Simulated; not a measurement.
**CaRhO3: a trial structure relaxed**

Aim: relax CaRhO3 from this start, structure listed in a database for this formula (Cmcm, No. 63), and see where it ends.

Program: an electronic-structure code. Level of theory: DFT PBE, scalar-relativistic, plane waves, PAW. These are calculated values, not measurements.

### Step 1. Starting point

It takes space group Cmcm (No. 63, orthorhombic). The conventional cell has a = 3.113 Å, b = 9.802 Å, c = 7.298 Å, α = 90.00°, β = 90.00°, γ = 90.00°. Ca (site symmetry m2m) is surrounded by 8 O at 2.31 to 2.51 Å. Around Rh (site symmetry 2/m) lie 6 O at 1.97 to 2.03 Å. Around O (site symmetry m2m) lie 2 Rh at 1.97 Å and 2 Ca at 2.31 Å. Around O (site symmetry m) lie 2 Rh at 2.03 Å and 3 Ca at 2.44 to 2.51 Å.

As a file:

```cif
data_structure
_symmetry_space_group_name_H-M 'P 1'
_symmetry_Int_Tables_number 1
_cell_length_a 5.1422
_cell_length_b 5.1422
_cell_length_c 7.2976
_cell_angle_alpha 90.000
_cell_angle_beta 90.000
_cell_angle_gamma 144.760
_cell_volume 111.34
loop_
_atom_site_label
_atom_site_type_symbol
_atom_site_fract_x
_atom_site_fract_y
_atom_site_fract_z
_atom_site_occupancy
Ca1 Ca 0.74984 0.25016 0.25000 1
Ca2 Ca 0.25016 0.74984 0.75000 1
Rh1 Rh 0.00000 0.00000 0.50000 1
Rh2 Rh 0.00000 0.00000 0.00000 1
O1 O 0.07551 0.92449 0.25000 1
O2 O 0.92449 0.07551 0.75000 1
O3 O 0.37341 0.62659 0.44780 1
O4 O 0.62659 0.37341 0.55220 1
O5 O 0.37341 0.62659 0.05220 1
O6 O 0.62659 0.37341 0.94780 1
```

### Step 2. Probe: one point at the start

input.yaml

```yaml
crystal:
  lattice:
    - [1.5565709103, -4.9009609359, 0.0]
    - [1.5565709103, 4.9009609359, 0.0]
    - [0.0, 0.0, 7.2975860801]
  atoms:
    - { symbol: Ca, position: [0.74983703, 0.25016297, 0.25] }
    - { symbol: Ca, position: [0.25016297, 0.74983703, 0.75] }
    - { symbol: Rh, position: [0.0, 0.0, 0.5], spin: 1.0 }
    - { symbol: Rh, position: [0.0, 0.0, 0.0], spin: 1.0 }
    - { symbol: O, position: [0.07550895, 0.92449105, 0.25] }
    - { symbol: O, position: [0.92449105, 0.07550895, 0.75] }
    - { symbol: O, position: [0.37341133, 0.62658867, 0.44780441] }
    - { symbol: O, position: [0.62658867, 0.37341133, 0.55219559] }
    - { symbol: O, position: [0.37341133, 0.62658867, 0.05219559] }
    - { symbol: O, position: [0.62658867, 0.37341133, 0.94780441] }
basis:
  ecutwfc: 420
kpoints:
  mp_grid: { grid: [6, 6, 4] }
hamiltonian:
  xc: pbe
scf:
  occupations: { method: gaussian, width: 0.1 }
  lower_state_search: "off"
output:
  forces: true
  stress: true
  eigenvalues: true
  populations: true
magnetization:
  spin_polarized: true
```

Launch:

```bash
> dft run input.yaml --threads 1 --pin off --max-ram 2560MiB --backend cpu --events-out ev --progress --plain --runs-dir out
```

The log of the run, cut to the lines that bear on the results:

```text
[...]
SCF converged after 18 iterations
Magnetization: 1.9338 μB (45.9669 up, 44.0331 down)
Absolute magnetization: 1.9796 μB (∫|ρ↑−ρ↓|, with the PAW one-centre terms)
Spin contamination: 0.0024 ħ² per cell (⟨S²⟩ above its minimum at these occupations)
[...]
Free energy (F): -19846.177295 eV
[...]
E sigma→0 (E₀):  -19846.166910 eV
Entropy (-TS):   -0.020770 eV (-2.077 meV/atom)
Fermi energy:    11.675484 eV
[...]
--- Forces (eV/Å), atoms counted from 1 ---
  atom   1  Ca    -0.00000000     0.06057270     0.00000000
  atom   2  Ca     0.00000000    -0.06057270    -0.00000000
  atom   3  Rh     0.00000000     0.00000000     0.00000000
  atom   4  Rh     0.00000000     0.00000000     0.00000000
  atom   5  O      0.00000000    -0.17072508    -0.00000000
  atom   6  O     -0.00000000     0.17072508     0.00000000
  atom   7  O     -0.00000000     0.11571450    -0.01862705
  atom   8  O      0.00000000    -0.11571450     0.01862705
[...]
--- Stress (GPa, compression-positive) ---
        4.796298       0.000000      -0.000000
        0.000000       3.485854       0.000000
       -0.000000       0.000000       4.313632
  P = ⅓ Tr σ = 4.1986 GPa (41.986 kbar)
--- Band table (eV; the first three rows and the last of 78) ---
[...]
--- Löwdin populations: 10 sites ---
  site symbol       q [e]    m [muB]
     0     Ca      8.2952     0.0088
     1     Ca      8.2952     0.0088
     2     Rh     15.7864     0.5185
     3     Rh     15.7864     0.5185
     4      O      6.8293     0.1824
     5      O      6.8293     0.1824
     6      O      6.8555     0.1264
     7      O      6.8555     0.1264
     8      O      6.8555     0.1264
     9      O      6.8555     0.1264
  spilling = 0.008405 (of n_electrons = 90.000000)
```

Run time: 50 s. Hardware: 1 thread of Arm Neoverse V2, shared host; peak memory 0.61 GiB.

Per atom:

```csv
atom,moment in the atom's sphere (μB),Löwdin electrons
Ca1,0.00,8.30
Ca2,0.00,8.30
Rh3,0.46,15.79
Rh4,0.46,15.79
O5,0.15,6.83
O6,0.15,6.83
O7,0.10,6.86
O8,0.10,6.86
O9,0.10,6.86
O10,0.10,6.86
```

The Löwdin counts miss 0.76 of the 90 electrons, which the atomic orbitals do not span, so they are no charges.

Read-out: pressure 4.2 GPa, largest force 0.17 eV/Å, gap on this mesh none (metal). Stress or forces are large, so a loose relaxation on a coarse mesh comes first.

### Step 3. A loose first relaxation

input.yaml

```yaml
crystal:
  lattice:
    - [1.5565709103, -4.9009609359, 0.0]
    - [1.5565709103, 4.9009609359, 0.0]
    - [0.0, 0.0, 7.2975860801]
  atoms:
    - { symbol: Ca, position: [0.74983703, 0.25016297, 0.25] }
    - { symbol: Ca, position: [0.25016297, 0.74983703, 0.75] }
    - { symbol: Rh, position: [0.0, 0.0, 0.5], spin: 0.5 }
    - { symbol: Rh, position: [0.0, 0.0, 0.0], spin: 0.5 }
    - { symbol: O, position: [0.07550895, 0.92449105, 0.25], spin: 0.16 }
    - { symbol: O, position: [0.92449105, 0.07550895, 0.75], spin: 0.16 }
    - { symbol: O, position: [0.37341133, 0.62658867, 0.44780441], spin: 0.11 }
    - { symbol: O, position: [0.62658867, 0.37341133, 0.55219559], spin: 0.11 }
    - { symbol: O, position: [0.37341133, 0.62658867, 0.05219559], spin: 0.11 }
    - { symbol: O, position: [0.62658867, 0.37341133, 0.94780441], spin: 0.11 }
basis:
  ecutwfc: 420
kpoints:
  mp_grid: { grid: [6, 6, 4] }
hamiltonian:
  xc: pbe
scf:
  occupations: { method: gaussian, width: 0.1 }
  lower_state_search: "off"
output:
  forces: true
  stress: true
  eigenvalues: true
  populations: true
magnetization:
  spin_polarized: true
relax:
  adjacent_minimum: "off"
  f_tol: 0.04
  max_steps: 70
  cell: { stress_tol: 0.4 }
```

Launch:

```bash
> dft run input.yaml --threads 1 --pin off --max-ram 2560MiB --backend cpu --events-out ev --progress --plain --runs-dir out
```

The log of the run:

```text
Warning: RAYON_NUM_THREADS=1 ignored (pool sized by the plan → 1); use --threads N
Engine: dft, aarch64-unknown-linux-gnu
Pseudopotentials: kind: paw
Pseudopotential: Ca, paw, valence charge 10, recommended cutoff 420 eV (normal), Ca.paw
Pseudopotential: Rh, paw, valence charge 17, recommended cutoff 420 eV (normal), Rh.paw
Pseudopotential: O, paw, valence charge 6, recommended cutoff 420 eV (normal), O.paw
Functional definition: PBE
  parameter kappa = 0.804
  parameter beta = 0.06672455060314922
  exchange = pbe_x(kappa = kappa, mu = beta*pi^2/3)
  correlation = pbe_c(beta = beta)
Crystal: 10 atoms, lattice volume = 111.342 Å³
Basis set: ecut = 420 eV, 2189 PW (Γ), exchange–correlation on 72×72×100 points (8 copies of the dense FFT grid, shifted against one another)
Bands: 56, of which v1, the nominal top of the filled ones, is band 45 counted from 1 (44 counted from 0)
Symmetry: 8 space group operations
Space group: Cmcm (ITA 63), of the structure as read, at distance tolerance 4.8e-5 Å
Magnetic group: BNS 63.457 (UNI 555), of the structure as read, at distance tolerance 4.8e-5 Å
k-points: 39 of 144
Non-local potential: Ca, projectors of the file, l = 0: 3, l = 1: 2, l = 2: 2
Non-local potential: Rh, projectors of the file, l = 0: 3, l = 1: 2, l = 2: 2, l = 3: 1
Non-local potential: O, projectors of the file, l = 0: 2, l = 1: 2, l = 2: 1
PAW form: soft (Blöchl's): semilocal exchange-correlation on the pseudo side does not see the compensation charge
PAW one-centre angular grid: Ca, 110 points (default); XC on 64 Gauss nodes
PAW one-centre angular grid: Rh, 590 points (default); XC on 64 Gauss nodes
PAW one-centre angular grid: O, 110 points (default); XC on 64 Gauss nodes
Initial density: superposition of atomic densities (chi_scale 0.1, normalization cell, long waves kept (reshape's long-wave potential 0.05 eV rms))
Starting moments: Σ|m| = 1.76 μB on 8 of 10 sites
Initial wavefunctions: pseudopotential atomic-orbital guess
Functional: x = pbe(κ = 0.804, μ = 0.2195149727645171), c = pbe(β = 0.06672455060314922)
SCF iter   1: F=—  HF=-19855.876883 eV  |F-HF|=—  |Δ(HF+E_count)|=         —  Δρ=8.86e-2 (↑8.86e-2 ↓7.93e-2)  dr2=5.80e1  dr2_m=1.52e-1  M=0.791 μB ∫|m|=0.934 μB  β_m=0.30  ethr=3.10e-3  ⟨swp⟩=10.3  Hψ=21645  notcnv=0
preconditioner: auto → Kerker (q_TF=auto, 2.633 Å⁻¹)  [metal: Δε(μ)=0.006 eV  Ē_g=12.400 eV  σ=0.100 eV  W_gap=0.03  n_scr=30 (ndim 8)  ℏωp=29.4 eV  f_vac=0.000  D(μ)=7.62/eV (n_scr^D=80)]
spin=Collinear: Kerker preconditioning applied to the charge; magnetization (m = ρ↑ − ρ↓) channel mixes plain (no charge-response kernel on spin).
SCF iter   2: F=—  HF=-19849.579188 eV  |F-HF|=—  |Δ(HF+E_count)|=    6.30e0  Δρ=4.91e-2 (↑4.91e-2 ↓4.33e-2)  dr2=1.44e1  dr2_m=7.15e-2  M=0.943 μB ∫|m|=0.991 μB  β_m=0.30  ethr=3.10e-3  ⟨swp⟩=2.8  Hψ=9216  notcnv=0  defer=363
SCF iter   3: F=—  HF=-19847.180117 eV  |F-HF|=—  |Δ(HF+E_count)|=    2.40e0  Δρ=2.45e-2 (↑2.45e-2 ↓2.20e-2)  dr2=3.37e0  dr2_m=4.05e-2  M=1.167 μB ∫|m|=1.193 μB  β_m=0.30  ethr=3.10e-3  ⟨swp⟩=2.7  Hψ=8114  notcnv=0  defer=408
SCF iter   4: F=—  HF=-19846.272096 eV  |F-HF|=—  |Δ(HF+E_count)|=   9.08e-1  Δρ=1.62e-2 (↑1.62e-2 ↓1.55e-2)  dr2=5.36e-1  dr2_m=3.35e-2  M=1.322 μB ∫|m|=1.345 μB  β_m=0.30  ethr=3.10e-3  ⟨swp⟩=3.4  Hψ=8017  notcnv=0  defer=412
SCF iter   5: F=—  HF=-19846.200042 eV  |F-HF|=—  |Δ(HF+E_count)|=   7.21e-2  Δρ=7.81e-3 (↑7.81e-3 ↓6.83e-3)  dr2=2.12e-1  dr2_m=1.98e-2  M=1.347 μB ∫|m|=1.374 μB  β_m=1.00  ethr=5.96e-4  ⟨swp⟩=2.9  Hψ=8054  notcnv=0  defer=450
SCF iter   6: F=—  HF=-19846.162326 eV  |F-HF|=—  |Δ(HF+E_count)|=   3.77e-2  Δρ=5.25e-3 (↑3.25e-3 ↓5.25e-3)  dr2=5.01e-2  dr2_m=9.68e-3  M=1.545 μB ∫|m|=1.582 μB  β_m=1.00  ethr=2.36e-4  ⟨swp⟩=2.0  Hψ=6279  notcnv=0  defer=450
SCF iter   7: F=—  HF=-19846.160042 eV  |F-HF|=—  |Δ(HF+E_count)|=   2.28e-3  Δρ=3.84e-3 (↑2.45e-3 ↓3.84e-3)  dr2=2.27e-2  dr2_m=4.87e-3  M=1.682 μB ∫|m|=1.726 μB  β_m=1.00  ethr=5.57e-5  ⟨swp⟩=2.4  Hψ=5648  notcnv=0  defer=450
SCF iter   8: F=—  HF=-19846.164768 eV  |F-HF|=—  |Δ(HF+E_count)|=   4.73e-3  Δρ=1.76e-3 (↑1.30e-3 ↓1.76e-3)  dr2=4.91e-3  dr2_m=1.06e-3  M=1.740 μB ∫|m|=1.789 μB  β_m=1.00  ethr=2.53e-5  ⟨swp⟩=2.4  Hψ=7021  notcnv=0  defer=450
SCF iter   9: F=—  HF=-19846.168452 eV  |F-HF|=—  |Δ(HF+E_count)|=   3.68e-3  Δρ=1.25e-3 (↑1.25e-3 ↓1.11e-3)  dr2=1.52e-3  dr2_m=9.06e-4  M=1.798 μB ∫|m|=1.850 μB  β_m=0.30  ethr=5.46e-6  ⟨swp⟩=2.0  Hψ=5705  notcnv=0  defer=450
Mixer restart at iter 9: flushing history
spin-set hold released at iteration 9 (site moments contracting): the magnetisation degrees of freedom join the quasi-Newton model from the next iteration; the mixer history was flushed
SCF iter  10: F=—  HF=-19846.171848 eV  |F-HF|=—  |Δ(HF+E_count)|=   3.40e-3  Δρ=1.37e-3 (↑1.37e-3 ↓1.13e-3)  dr2=8.35e-4  dr2_m=1.37e-3  M=1.829 μB ∫|m|=1.882 μB  β_m=0.65  ethr=1.69e-6  ⟨swp⟩=1.6  Hψ=4263  notcnv=0  defer=450
SCF iter  11: F=—  HF=-19846.176307 eV  |F-HF|=—  |Δ(HF+E_count)|=   4.46e-3  Δρ=1.00e-3 (↑1.00e-3 ↓9.82e-4)  dr2=3.25e-4  dr2_m=8.93e-4  M=1.882 μB ∫|m|=1.939 μB  β_m=0.82  ethr=9.28e-7  ⟨swp⟩=2.0  Hψ=7446  notcnv=0  defer=450
SCF iter  12: F=—  HF=-19846.177267 eV  |F-HF|=—  |Δ(HF+E_count)|=   9.61e-4  Δρ=3.53e-4 (↑3.53e-4 ↓2.57e-4)  dr2=2.24e-4  dr2_m=4.76e-5  M=1.932 μB ∫|m|=1.995 μB  β_m=0.85  ethr=3.61e-7  ⟨swp⟩=2.0  Hψ=7414  notcnv=0  defer=450
SCF iter  13: F=—  HF=-19846.177277 eV  |F-HF|=—  |Δ(HF+E_count)|=   9.86e-6  Δρ=1.34e-4 (↑1.12e-4 ↓1.34e-4)  dr2=3.61e-5  dr2_m=9.79e-6  M=1.931 μB ∫|m|=1.993 μB  β_m=0.87  ethr=2.49e-7  ⟨swp⟩=2.1  Hψ=5817  notcnv=0  defer=450
SCF iter  14: F=—  HF=-19846.177296 eV  |F-HF|=—  |Δ(HF+E_count)|=   1.92e-5  Δρ=8.25e-5 (↑5.22e-5 ↓8.25e-5)  dr2=1.45e-5  dr2_m=1.26e-6  M=1.932 μB ∫|m|=1.995 μB  β_m=0.80  ethr=4.01e-8  ⟨swp⟩=2.0  Hψ=6197  notcnv=0  defer=450
SCF iter  15: F=—  HF=-19846.177295 eV  |F-HF|=—  |Δ(HF+E_count)|=   1.31e-6  Δρ=1.73e-5 (↑8.92e-6 ↓1.73e-5)  dr2=9.83e-7  dr2_m=8.03e-8  M=1.934 μB ∫|m|=1.997 μB  β_m=0.90  ethr=1.62e-8  ⟨swp⟩=2.1  Hψ=5851  notcnv=0  defer=450
SCF iter  16: F=—  HF=-19846.177295 eV  |F-HF|=—  |Δ(HF+E_count)|=   4.36e-8  Δρ=6.25e-6 (↑6.25e-6 ↓4.79e-6)  dr2=1.76e-7  dr2_m=1.27e-8  M=1.934 μB ∫|m|=1.997 μB  β_m=0.95  ethr=1.09e-9  ⟨swp⟩=2.3  Hψ=6047  notcnv=0  defer=450
SCF iter  17: F=-19846.177295 eV  HF=-19846.177295 eV  |F-HF|=1.16e-8  |Δ(HF+E_count)|=   1.67e-8  Δρ=2.27e-6 (↑1.90e-6 ↓2.27e-6)  dr2=2.65e-8  dr2_m=1.24e-9  M=1.934 μB ∫|m|=1.997 μB  ethr=1.11e-10  ⟨swp⟩=11.9  Hψ=18950  notcnv=0
SCF 1 converged in 17 iterations: F = -19846.177295 eV  dr2 = 2.65e-8
relax step   1: F+E_penalty+E_count = -19846.17729495 eV  Δ(F+E_penalty+E_count) = +0.000e0 eV  max|allowed force component| = 1.708e-1 eV/Å  Δτ_max = 0.0000 Å  P = +4.199 GPa  Ω = 111.342 Å³  (17 SCF iters, dr2 threshold 1.00e-7 eV, accepted)
[... 17 lines left out ...]
relax step   2: F+E_penalty+E_count = -19846.19902319 eV  Δ(F+E_penalty+E_count) = -2.173e-2 eV  max|allowed force component| = 1.291e-1 eV/Å  Δτ_max = 0.0104 Å  P = +0.297 GPa  Ω = 113.812 Å³  energy of the carried Pulay correction = -1.058e-2 eV  (8 SCF iters, dr2 threshold 1.00e-6 eV, accepted)
[... 12 lines left out ...]
relax step   3: F+E_penalty+E_count = -19846.20095471 eV  Δ(F+E_penalty+E_count) = -1.932e-3 eV  max|allowed force component| = 3.504e-2 eV/Å  Δτ_max = 0.0075 Å  P = -0.074 GPa  Ω = 113.892 Å³  energy of the carried Pulay correction = -1.092e-2 eV  (7 SCF iters, dr2 threshold 1.00e-6 eV, accepted)
[... 10 lines left out ...]
relax step   4: F+E_penalty+E_count = -19846.21364176 eV  Δ(F+E_penalty+E_count) = -1.269e-2 eV  max|allowed force component| = 3.494e-2 eV/Å  Δτ_max = 0.0000 Å  P = +0.106 GPa  Ω = 113.892 Å³  stress off target by 1.36e-1 GPa  SCF on the basis re-selected at this cell (its energy is not comparable with the rows above)  (5 SCF iters)
basis re-selected at this cell: Δ(F+E_penalty+E_count) = -1.269e-2 eV, ΔP = +0.180 GPa vs the last step (what re-selecting the basis moved, of the pressure what is left beyond the Pulay correction that the steps carried, after the strain that the cell walked since its last selection, with what the two solves' SCF thresholds leave and, on support functions, any second-order correction that the steps lacked; it is no measure of the basis error at this ecutwfc). This SCF's stress stands 1.36e-1 GPa from its target on what of the cell is left free (relax.cell.stress_tol is 4.00e-1 GPa) and its largest allowed force component is 3.49e-2 eV/Å (relax.f_tol is 4.00e-2 eV/Å): within both
SCF converged after 5 iterations
Magnetization: 1.9713 μB (45.9856 up, 44.0144 down)
Absolute magnetization: 2.0201 μB (∫|ρ↑−ρ↓|, with the PAW one-centre terms)
Spin contamination: 0.0026 ħ² per cell (⟨S²⟩ above its minimum at these occupations)
Per-site moments (μB) at R_I (Å): [(0.004470924319915844, 0.9555496444108901), (0.004470924319915896, 0.9555496444108901), (0.46884902964523584, 0.8193279300040923), (0.4688490296452358, 0.8193279300040923), (0.14761080125615206, 0.8193279300040923), (0.14761080125615234, 0.8193279300040925), (0.10752230579906083, 0.8416639028015703), (0.10752230579906077, 0.8416639028015703), (0.10752230579906084, 0.8416639028015703), (0.10752230579906082, 0.8416639028015703)]
Free energy (F): -19846.213642 eV
Harris-Foulkes:  -19846.213642 eV  (|F-HF|=8.72e-9)
Internal energy: -19846.194546 eV  (E = F + TS)
E sigma→0 (E₀):  -19846.204094 eV
Entropy (-TS):   -0.019096 eV (-1.910 meV/atom)
Fermi energy:    11.272782 eV
--- Per-component energies (eV) ---
  E_band       = -630.736222
  E_kinetic    = 2746.737230
  E_local      = -7506.485338  (includes V_loc(G=0)·N_el)
  E_nonlocal   = 1121.459872
  E_hartree    = 2675.118916
  E_xc         = -1160.214077
  E_vxc        = -1463.484034  (∫ρ·V_xc dr)
  E_paw        = -9834.949340  (= ΣΔE_a)
  E_vpaw       = -879.221666  (= ΣTr[D̂ρ^β])
  E_aug_tail   = 0.017020  (compensation charges beyond the density's cutoff)
  E_ewald      = -7887.878829
  E_smearing   = -0.019096  (= −TS)
  E_closure    = -0.000000  (closes the sum)
  Σ components = -19846.213642   (vs F -19846.213642, Δ=0.00e0)
--- Forces (eV/Å), atoms counted from 1 ---
  atom   1  Ca    -0.00000000     0.03493785     0.00000000
  atom   2  Ca    -0.00000000    -0.03493785    -0.00000000
  atom   3  Rh     0.00000000     0.00000000     0.00000000
  atom   4  Rh     0.00000000    -0.00000000     0.00000000
  atom   5  O      0.00000000    -0.03466738    -0.00000000
  atom   6  O      0.00000000     0.03466738     0.00000000
  atom   7  O      0.00000000    -0.01294368    -0.00272846
  atom   8  O     -0.00000000     0.01294368     0.00272846
  atom   9  O      0.00000000    -0.01294368     0.00272846
  atom  10  O     -0.00000000     0.01294368    -0.00272846
  max |Σ_I F_I| component: 6.94e-18 eV/Å
--- Stress (GPa, compression-positive) ---
        0.126463       0.000000      -0.000000
        0.000000       0.054370       0.000000
       -0.000000       0.000000       0.135985
  P = ⅓ Tr σ = 0.1056 GPa (1.056 kbar)
--- Band table (eV; the first three rows and the last of 78) ---
  k-point 0 ↑: bands = ["-68.3257", "-68.3252", "-36.3682", "-36.3498", "-36.2293", "-36.2285", "-35.9367", "-35.9341", "-27.6383", "-27.6264", "-9.2284", "-9.1234", "-9.0181", "-8.6654", "-8.4405", "-8.4239", "-7.5052", "-6.4111", "-6.3228", "-6.2952", "-5.9363", "-5.7143", "4.2834", "4.7710", "5.2044", "5.2125", "5.2944", "5.6500", "7.0610", "7.0832", "7.4553", "7.6086", "7.7560", "8.0185", "8.0837", "8.6829", "8.8768", "9.5111", "9.5754", "9.6928", "9.7249", "9.7602", "10.0267", "10.8044", "10.9344", "11.1774", "13.1859", "13.6922", "13.9001", "14.4425", "16.1956", "16.5915", "16.8183", "17.3976", "17.5981", "17.9929"]
[... 3 lines left out ...]
--- Relaxed structure (3 steps of the walk, 3 accepted, 1 SCFs on fresh bases) ---
  F+E_penalty+E_count = -19846.21364176 eV   max|allowed force component| = 3.494e-2 eV/Å   (the final SCF, on the basis selected at the relaxed cell)
  cell:  # Å, volume = 113.8921 Å³
    - [1.570789932983201, -4.931058654879903, 1.2534089399967568e-33]
    - [1.570789932983201, 4.931058654879903, -1.689610932059886e-33]
    - [-1.570284665777953e-33, -2.191094882480865e-33, 7.351999951891706]
  atoms:
    - { symbol: Ca, position: [0.7489848939628497, 0.25101510603715027, 0.25] }
    - { symbol: Ca, position: [0.25101510603715027, 0.7489848939628497, 0.75] }
    - { symbol: Rh, position: [-7.079115702677007e-20, 7.079115702676947e-20, 0.5] }
    - { symbol: Rh, position: [-7.07911570267701e-20, 7.079115702676945e-20, 3.7142493441841183e-22] }
    - { symbol: O, position: [0.07634834410666319, 0.9236516558933368, 0.25] }
    - { symbol: O, position: [0.9236516558933368, 0.07634834410666319, 0.75] }
    - { symbol: O, position: [0.37374475918318795, 0.626255240816812, 0.4481246067761845] }
    - { symbol: O, position: [0.626255240816812, 0.37374475918318795, 0.5518753932238154] }
    - { symbol: O, position: [0.37374475918318795, 0.626255240816812, 0.05187539322381547] }
    - { symbol: O, position: [0.626255240816812, 0.37374475918318795, 0.9481246067761846] }
--- Löwdin populations: 10 sites ---
  site symbol       q [e]    m [muB]
     0     Ca      8.2969     0.0087
     1     Ca      8.2969     0.0087
     2     Rh     15.7925     0.5291
     3     Rh     15.7925     0.5291
     4      O      6.8328     0.1838
     5      O      6.8328     0.1838
     6      O      6.8516     0.1300
     7      O      6.8516     0.1300
     8      O      6.8516     0.1300
     9      O      6.8516     0.1300
  spilling = 0.008325 (of n_electrons = 90.000000)
```

Wall time 2 min (1 thread of Arm Neoverse V2, shared host); peak memory 0.64 GiB.

The steps of the relaxation:

| step | E - E(step 1) (eV/cell) | largest force component (eV/Å) | pressure (GPa) | volume (Å³) |
| --- | --- | --- | --- | --- |
| 1 | 0.0000 | 0.1708 | 4.20 | 111.34 |
| 2 | -0.0217 | 0.1291 | 0.30 | 113.81 |
| 3 | -0.0237 | 0.0350 | -0.07 | 113.89 |
| 4 | -0.0363 | 0.0349 | 0.11 | 113.89 |

Step 1 is the start. Step 4 repeats the geometry before it on a plane-wave basis chosen anew for that cell, so its energy need not be comparable with the rows above.

Lengths and angles in the start's conventional setting:

|  | before | after | change |
| --- | --- | --- | --- |
| a (Å) | 3.113 | 3.142 | +0.9 % |
| b (Å) | 9.802 | 9.862 | +0.6 % |
| c (Å) | 7.298 | 7.352 | +0.7 % |
| volume (Å³/atom) | 11.13 | 11.39 | +2.3 % |
| shortest distance (Å) | 1.969 | 1.986 | +0.9 % |
| space group (0.01 Å) | Cmcm | Cmcm | same |

The run keeps the 8 symmetry operations of the start, so it could not have lowered the symmetry.

By site:

```csv
atom,moment in the atom's sphere (μB),Löwdin electrons
Ca1,0.00,8.30
Ca2,0.00,8.30
Rh3,0.47,15.79
Rh4,0.47,15.79
O5,0.15,6.83
O6,0.15,6.83
O7,0.11,6.85
O8,0.11,6.85
O9,0.11,6.85
O10,0.11,6.85
```

The Löwdin counts miss 0.75 of the 90 electrons, which the atomic orbitals do not span, so they are no charges.

(Part 1 of 2 ends here.)
